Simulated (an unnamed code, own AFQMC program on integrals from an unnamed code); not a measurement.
# The fluorine atom (doublet): AFQMC on the coupled-cluster ladder, def2-SVP

How near does AFQMC come to the top of the ladder for the fluorine atom (doublet)?

Method: def2-SVP, frozen cores; program: unnamed code, Gaussian basis, and an in-house AFQMC program on its integrals; all values are calculated.

To be run: Full CI; PBE (unrestricted); r2SCAN (unrestricted); PBE0 (unrestricted); B3LYP (unrestricted); wB97M-V (unrestricted); B2PLYP (unrestricted); CCSD(T) on UHF; Full CI; Full CI (quartet); CCSDT(Q) on UHF; Phaseless AFQMC, CISD trial on UHF; Phaseless AFQMC, single-determinant trial on UHF.

2 further runs of the same task are left out: 2 that didn't finish.

## 1. The atom

A free atom, in its lowest state of this spin that the program finds.

1 atom, charge 0, spin multiplicity 2.

## 2. Full CI

The input, in.yaml:

```yaml
crystal:
  periodic: [false, false, false]
  atoms:
    - {symbol: F, position_ang: [0.000000, 0.000000, 0.000000]}
basis:
  gaussian: {orbitals: def2-SVP}
magnetization: {spin_polarized: false, initial_magnetization: 1}
correlation: {method: fci, electrons: outside_noble_gas}
```

Started as:

```console
dft run in.yaml --threads 1 --pin off --events-out ev --progress --plain --max-ram 24576MiB --backend cuda --devices 0, --max-vram 18GiB
```

Output:

```text
Functional definition: HF
  name "HF"
  cite "Fock, Z. Phys. 61, 126 (1930) doi:10.1007/BF01340294"
  parent pbe
  exchange = exact_x
  correlation = 0
92 factors; integrals over basis functions are off by at most 2.1e-8 eV
mean field evaluation 1: about -2701.4656 eV, gradient 5.9e0 eV
mean field evaluation 2: about -2701.4656 eV, gradient 5.9e0 eV
mean field evaluation 4: about -2701.5590 eV, gradient 3.3e-1 eV
mean field evaluation 8: about -2701.5593 eV, gradient 3.6e-5 eV
mean field evaluation 16: about -2701.5593 eV, gradient 1.2e-7 eV
mean field -2701.55929972 eV, -99.2804730822 hartree, gradient 7.0e-7 eV, S^2 0.750000; 3 other end points of the search recorded, 0 dependent functions left out
mean field evaluation 32: about -2701.6437 eV, gradient 1.9e0 eV
1 core orbitals not correlated: weight in the atoms' cores, before any rotation towards them, 1.000 or more for the frozen orbitals, at most 0.000 for the correlated occupied ones
reference -2701.55929972 eV, -99.2804730822 hartree; 4, 3 occupied and 9, 10 virtual orbitals, 92 factors
state -2705.76123096 eV, -99.4348912071 hartree
Total energy: -2705.76123096 eV, -99.4348912071 hartree
```

Run time: 11 s. Hardware: 1 × NVIDIA H100 80GB HBM3 with 1 thread of AMD EPYC 7R13 (Zen 3), shared host.

From the report: 25,620 determinants, symmetry B2u.

## 3. PBE (unrestricted)

The input, in.yaml:

```yaml
crystal:
  periodic: [false, false, false]
  atoms:
    - {symbol: F, position_ang: [0.000000, 0.000000, 0.000000]}
basis:
  gaussian: {orbitals: def2-SVP}
magnetization: {spin_polarized: true, initial_magnetization: 1}
hamiltonian: {xc: {name: PBE}}
output: {orbitals: {seedname: orbitals}}
```

Started as:

```console
dft run in.yaml --threads 1 --pin off --events-out ev --progress --plain --max-ram 8192MiB --backend cpu
```

Output:

```text
Functional definition: PBE
  name "PBE"
  cite "Perdew, Burke & Ernzerhof, Phys. Rev. Lett. 77, 3865 (1996) doi:10.1103/PhysRevLett.77.3865"
  parent pbe
  parameter kappa = 0.804
  parameter beta = 0.06672455060314922
  exchange = pbe_x(kappa = kappa, mu = beta*pi^2/3)
  correlation = pbe_c(beta = beta)
128 factors; their error is unknown
mean field evaluation 1: about -2708.5246 eV, gradient 5.9e0 eV
mean field evaluation 2: about -2708.5635 eV, gradient 4.6e0 eV
mean field evaluation 4: about -2708.6238 eV, gradient 6.1e-3 eV
mean field evaluation 8: about -2708.6148 eV, gradient 1.5e-5 eV
mean field evaluation 16: about -2708.4436 eV, gradient 7.6e0 eV
mean field evaluation 32: about -2708.6148 eV, gradient 3.4e-3 eV
mean field -2708.61478456 eV, -99.5397573677 hartree, gradient 6.4e-6 eV, S^2 0.750814; 6 other end points of the search recorded, 0 dependent functions left out
reference -2708.61478727 eV, -99.5397574673 hartree; 5, 4 occupied and 9, 10 virtual orbitals, 128 factors
Total energy: -2708.61478727 eV, -99.5397574673 hartree
```

Run time: 0.61 s. Hardware: 1 thread of AMD EPYC 7R13 (Zen 3), shared host.

From the report: ⟨S²⟩ of the determinant 0.751 (pure doublet: 0.75).

## 4. r2SCAN (unrestricted)

Edit in.yaml of step 3 so:

```diff
@@ -7,3 +7,2 @@
 magnetization: {spin_polarized: true, initial_magnetization: 1}
-hamiltonian: {xc: {name: PBE}}
-output: {orbitals: {seedname: orbitals}}
+hamiltonian: {xc: {name: r2SCAN}}
```

Launched as before.

Output:

```text
Functional definition: r2SCAN
  name "r2SCAN"
  cite "Furness, Kaplan, Ning, Perdew & Sun, J. Phys. Chem. Lett. 11, 8208 (2020) doi:10.1021/acs.jpclett.0c02405"
  cite "Furness, Kaplan, Ning, Perdew & Sun, J. Phys. Chem. Lett. 11, 9248 (2020) doi:10.1021/acs.jpclett.0c03077"
  parent r2scan
  parameter k0 = 0.174
  parameter k1 = 0.065
  parameter a1 = 4.9479
  exchange = r2scan_x(k0 = k0, k1 = k1, a1 = a1)
  correlation = r2scan_c
128 factors; their error is unknown
mean field evaluation 1: about -2710.1324 eV, gradient 5.9e0 eV
mean field evaluation 2: about -2710.1991 eV, gradient 3.2e0 eV
mean field evaluation 4: about -2710.2284 eV, gradient 9.1e-3 eV
mean field evaluation 8: about -2710.2207 eV, gradient 2.5e-4 eV
mean field -2710.22070957 eV, -99.5987740231 hartree, gradient 6.0e-6 eV, S^2 0.751473; 0 other end points of the search recorded, 0 dependent functions left out
reference -2710.22071044 eV, -99.5987740550 hartree; 5, 4 occupied and 9, 10 virtual orbitals, 128 factors
Total energy: -2710.22071044 eV, -99.5987740550 hartree
```

Wall time 0.52 s (1 thread of AMD EPYC 7R13 (Zen 3), shared host).

From the report: ⟨S²⟩ of the determinant 0.751 (pure doublet: 0.75).

## 5. PBE0 (unrestricted)

Edit in.yaml of step 4 so:

```diff
@@ -7,2 +7,3 @@
 magnetization: {spin_polarized: true, initial_magnetization: 1}
-hamiltonian: {xc: {name: r2SCAN}}
+hamiltonian: {xc: {name: PBE0}}
+output: {orbitals: {seedname: orbitals}}
```

Launched as before.

Output:

```text
Functional definition: PBE0
  name "PBE0"
  cite "Adamo & Barone, J. Chem. Phys. 110, 6158 (1999) doi:10.1063/1.478522"
  cite "Perdew, Burke & Ernzerhof, Phys. Rev. Lett. 77, 3865 (1996) doi:10.1103/PhysRevLett.77.3865"
  parent pbe
  parameter a = 0.25
  parameter kappa = 0.804
  parameter beta = 0.06672455060314922
  exchange = (1 - a)*pbe_x(kappa = kappa, mu = beta*pi^2/3) + a*exact_x
  correlation = pbe_c(beta = beta)
71 factors; integrals over basis functions are off by at most 8.0e-5 eV
mean field evaluation 1: about -2708.8031 eV, gradient 4.8e0 eV
mean field evaluation 2: about -2708.8592 eV, gradient 1.7e0 eV
mean field evaluation 4: about -2708.8677 eV, gradient 2.0e-2 eV
mean field evaluation 8: about -2708.8679 eV, gradient 1.6e-4 eV
mean field -2708.86786832 eV, -99.5490580241 hartree, gradient 3.4e-6 eV, S^2 0.751072; 0 other end points of the search recorded, 0 dependent functions left out
reference -2708.86787035 eV, -99.5490580989 hartree; 5, 4 occupied and 9, 10 virtual orbitals, 71 factors
Total energy: -2708.86787035 eV, -99.5490580989 hartree
```

Run time: 0.3 s. Hardware: 1 thread of AMD EPYC 7R13 (Zen 3), shared host.

From the report: ⟨S²⟩ of the determinant 0.751 (pure doublet: 0.75).

## 6. B3LYP (unrestricted)

Edit in.yaml of step 5 so:

```diff
@@ -7,3 +7,2 @@
 magnetization: {spin_polarized: true, initial_magnetization: 1}
-hamiltonian: {xc: {name: PBE0}}
-output: {orbitals: {seedname: orbitals}}
+hamiltonian: {xc: {name: B3LYP}}
```

Launched as before.

Output, cut to the lines that bear on the results:

```text
Functional definition: B3LYP
  name "B3LYP"
  cite "Stephens, Devlin, Chabalowski & Frisch, J. Phys. Chem. 98, 11623 (1994) doi:10.1021/j100096a001"
  cite "Becke, Phys. Rev. A 38, 3098 (1988) doi:10.1103/PhysRevA.38.3098"
  cite "Lee, Yang & Parr, Phys. Rev. B 37, 785 (1988) doi:10.1103/PhysRevB.37.785"
  cite "Vosko, Wilk & Nusair, Can. J. Phys. 58, 1200 (1980) doi:10.1139/p80-159"
[...]
71 factors; integrals over basis functions are off by at most 8.0e-5 eV
[...]
mean field -2711.35540098 eV, -99.6404731634 hartree, gradient 2.6e-6 eV, S^2 0.750967; 0 other end points of the search recorded, 0 dependent functions left out
reference -2711.35543703 eV, -99.6404744881 hartree; 5, 4 occupied and 9, 10 virtual orbitals, 71 factors
Total energy: -2711.35543703 eV, -99.6404744881 hartree
```

Wall time 0.22 s (1 thread of AMD EPYC 7R13 (Zen 3), shared host).

From the report: ⟨S²⟩ of the determinant 0.751 (pure doublet: 0.75).

## 7. wB97M-V (unrestricted)

Edit in.yaml of step 6 so:

```diff
@@ -7,2 +7,3 @@
 magnetization: {spin_polarized: true, initial_magnetization: 1}
-hamiltonian: {xc: {name: B3LYP}}
+hamiltonian: {xc: {name: wB97M-V}}
+output: {orbitals: {seedname: orbitals}}
```

The command is unchanged.

Output, cut to the lines that bear on the results:

```text
Functional definition: wB97M-V
  name "wB97M-V"
  cite "Mardirossian & Head-Gordon, J. Chem. Phys. 144, 214110 (2016) doi:10.1063/1.4952647"
  cite "Becke, J. Chem. Phys. 107, 8554 (1997) doi:10.1063/1.475007"
  cite "Vydrov & Van Voorhis, J. Chem. Phys. 133, 244103 (2010) doi:10.1063/1.3521275"
  # Of w^i u^j: cxij and so on, Table III.
[...]
  gx(w, u) = 1 - cx + cx01*u + cx10*w
  gss(w, u) = css00 + css04*u^4 + css10*w + css20*w^2 + css43*w^4*u^3
  gos(w, u) = cos00 + cos10*w + (cos20 + cos21*u)*w^2 + (cos60 + cos61*u)*w^6
[...]
      + integral(e_c_pw_mod_opposite_spin*gos(b97_w_opposite, b97_u_opposite)) + vv10(b, c)
71 factors; integrals over basis functions are off by at most 8.0e-5 eV
15 factors; integrals over basis functions are off by at most 1.2e-4 eV
[...]
mean field -2710.64343538 eV, -99.6143089100 hartree, gradient 2.8e-5 eV, S^2 0.751096; 0 other end points of the search recorded, 0 dependent functions left out
reference -2710.64344051 eV, -99.6143090987 hartree; 5, 4 occupied and 9, 10 virtual orbitals, 71 factors
Total energy: -2710.64344051 eV, -99.6143090987 hartree
```

Wall time 0.61 s (1 thread of AMD EPYC 7R13 (Zen 3), shared host).

From the report: ⟨S²⟩ of the determinant 0.751 (pure doublet: 0.75).

## 8. B2PLYP (unrestricted)

The input, in.yaml:

```yaml
crystal:
  periodic: [false, false, false]
  atoms:
    - {symbol: F, position_ang: [0.000000, 0.000000, 0.000000]}
basis:
  gaussian: {orbitals: def2-SVP}
magnetization: {spin_polarized: true, initial_magnetization: 1}
hamiltonian: {xc: {name: B2PLYP}}
correlation: {electrons: outside_noble_gas}
```

The command is unchanged.

Output, cut to the lines that bear on the results:

```text
Functional definition: B2PLYP
  name "B2PLYP"
  cite "Grimme, J. Chem. Phys. 124, 034108 (2006) doi:10.1063/1.2148954"
  cite "Becke, Phys. Rev. A 38, 3098 (1988) doi:10.1103/PhysRevA.38.3098"
  cite "Lee, Yang & Parr, Phys. Rev. B 37, 785 (1988) doi:10.1103/PhysRevB.37.785"
[...]
71 factors; integrals over basis functions are off by at most 8.0e-5 eV
[...]
mean field -2708.32405503 eV, -99.5290732544 hartree, gradient 2.2e-6 eV, S^2 0.751453; 0 other end points of the search recorded, 0 dependent functions left out
1 core orbitals not correlated: weight in the atoms' cores, before any rotation towards them, 1.000 or more for the frozen orbitals, at most 0.000 for the correlated occupied ones
reference -2708.32407826 eV, -99.5290741080 hartree; 4, 3 occupied and 9, 10 virtual orbitals, 71 factors
second order -4.34475799 eV of doubles, -0.00000000 eV of singles
Total energy: -2709.49716292 eV, -99.5721841741 hartree
```

It took 0.4 s on 1 thread of AMD EPYC 7R13 (Zen 3), shared host.

From the report: ⟨S²⟩ of the determinant 0.751 (pure doublet: 0.75).

## 9. CCSD(T) on UHF

The input, in.yaml:

```yaml
crystal:
  periodic: [false, false, false]
  atoms:
    - {symbol: F, position_ang: [0.000000, 0.000000, 0.000000]}
basis:
  gaussian: {orbitals: def2-SVP}
magnetization: {spin_polarized: true, initial_magnetization: 1}
correlation: {method: ccsd_t, electrons: outside_noble_gas, hamiltonian_folder: ham}
```

Started as:

```console
dft run in.yaml --threads 1 --pin off --events-out ev --progress --plain --max-ram 24576MiB --backend cuda --devices 0, --max-vram 18GiB
```

Output, cut to the lines that bear on the results:

```text
Functional definition: HF
  name "HF"
  cite "Fock, Z. Phys. 61, 126 (1930) doi:10.1007/BF01340294"
  parent pbe
[...]
71 factors; integrals over basis functions are off by at most 8.0e-5 eV
[...]
mean field -2701.65666547 eV, -99.2840512072 hartree, gradient 2.3e-6 eV, S^2 0.752413; 4 other end points of the search recorded, 0 dependent functions left out
1 core orbitals not correlated: weight in the atoms' cores, before any rotation towards them, 1.000 or more for the frozen orbitals, at most 0.000 for the correlated occupied ones
reference -2701.65666547 eV, -99.2840512072 hartree; 4, 3 occupied and 9, 10 virtual orbitals, 71 factors
second order -3.76551927 eV of doubles, -0.00000000 eV of singles
cycle   1  -4.01000091 eV  change   -2.4e-1 eV  update   2.1e-2
[...]
cycle   7  -4.07489238 eV  change   -7.2e-7 eV  update   1.9e-6
perturbative correction -0.02492080 eV, -0.0009158224 hartree
Total energy: -2705.75647865 eV, -99.4347165626 hartree
```

Run time: 14 s. Hardware: 1 × NVIDIA H100 80GB HBM3 with 1 thread of AMD EPYC 7R13 (Zen 3), shared host.

From the report: ⟨S²⟩ of the determinant 0.752 (pure doublet: 0.75); correlation -4.0998 eV; T1 0.003; largest double amplitude 0.05.

This run also writes the integrals to the folder ham.

## 10. Full CI

The input, in.yaml:

```yaml
hamiltonian:
  integrals:
    folder: ../ham
correlation: {method: fci}
```

Launched as before.

Output:

```text
Functional definition: HF
  name "HF"
  cite "Fock, Z. Phys. 61, 126 (1930) doi:10.1007/BF01340294"
  parent pbe
  exchange = exact_x
  correlation = 0
reference -2701.65666547 eV, -99.2840512072 hartree; 4, 3 occupied and 9, 10 virtual orbitals, 71 factors
state -2705.76209277 eV, -99.4349228777 hartree
Total energy: -2705.76209277 eV, -99.4349228777 hartree
```

Run time: 18 s. Hardware: 1 × NVIDIA H100 80GB HBM3 with 1 thread of AMD EPYC 7R13 (Zen 3), shared host.

From the report: 25,620 determinants.

(Part 1 of 2 ends here.)
